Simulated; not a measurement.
## YbB2: convergence with xc grid

Input of the first run (xc grid 1); the others differ in this setting and in those tied to it:

Contents of input.yaml:

```yaml
crystal:
  lattice:
    - [3.2503, 0.0, 0.0]
    - [-1.62515, 2.8148423699, 0.0]
    - [0.0, 0.0, 3.7315]
  atoms:
    - { symbol: Yb, position: [0.0, 0.0, 0.0], spin: 1.0 }
    - { symbol: B, position: [0.6666666667, 0.3333333333, 0.5] }
    - { symbol: B, position: [0.3333333333, 0.6666666667, 0.5] }
hamiltonian:
  xc: pbe
  pseudopotentials: { kind: paw }
magnetization:
  spin_polarized: true
kpoints:
  mp_grid: { grid: [8, 8, 6] }
scf:
  occupations: { method: gaussian, width: 0.1 }
output:
  forces: true
  stress: true
  eigenvalues: true
basis:
  xc_grid: 1
```

Potentials or basis: built-in PAW.

Command:

```console
$ dft run input.yaml --threads 2 --pin off --max-ram 5632MiB --backend cpu --events-out ev --progress --plain --runs-dir out
```

Hardware: 2 threads of Arm Neoverse V2, with other jobs on the host.

```tsv
xc grid	energy less the tightest run, at zero smearing (meV/atom)	SCF cycles	CPU time (s)	peak memory (GiB)
1	0.01	14	6.2	0.36
2	0.00	14	6.3	0.36
3	0.00	14	6.5	0.37
4	0.00	14	6.5	0.39
5	0.00	14	6.7	0.42
```

Against the tightest run, the energy stays within 1 meV/atom from 1 on. The tightest run that finished is the yardstick and may itself not be fully converged.

Caveat, for the tightest run too: spin-orbit coupling is left out, which moves the levels of the heavy elements; without U or exact exchange the f levels are misplaced, which can close gaps and shift moments and volumes; the starting moments weren't kept. The state reached can hang on the start; a lower one may exist.
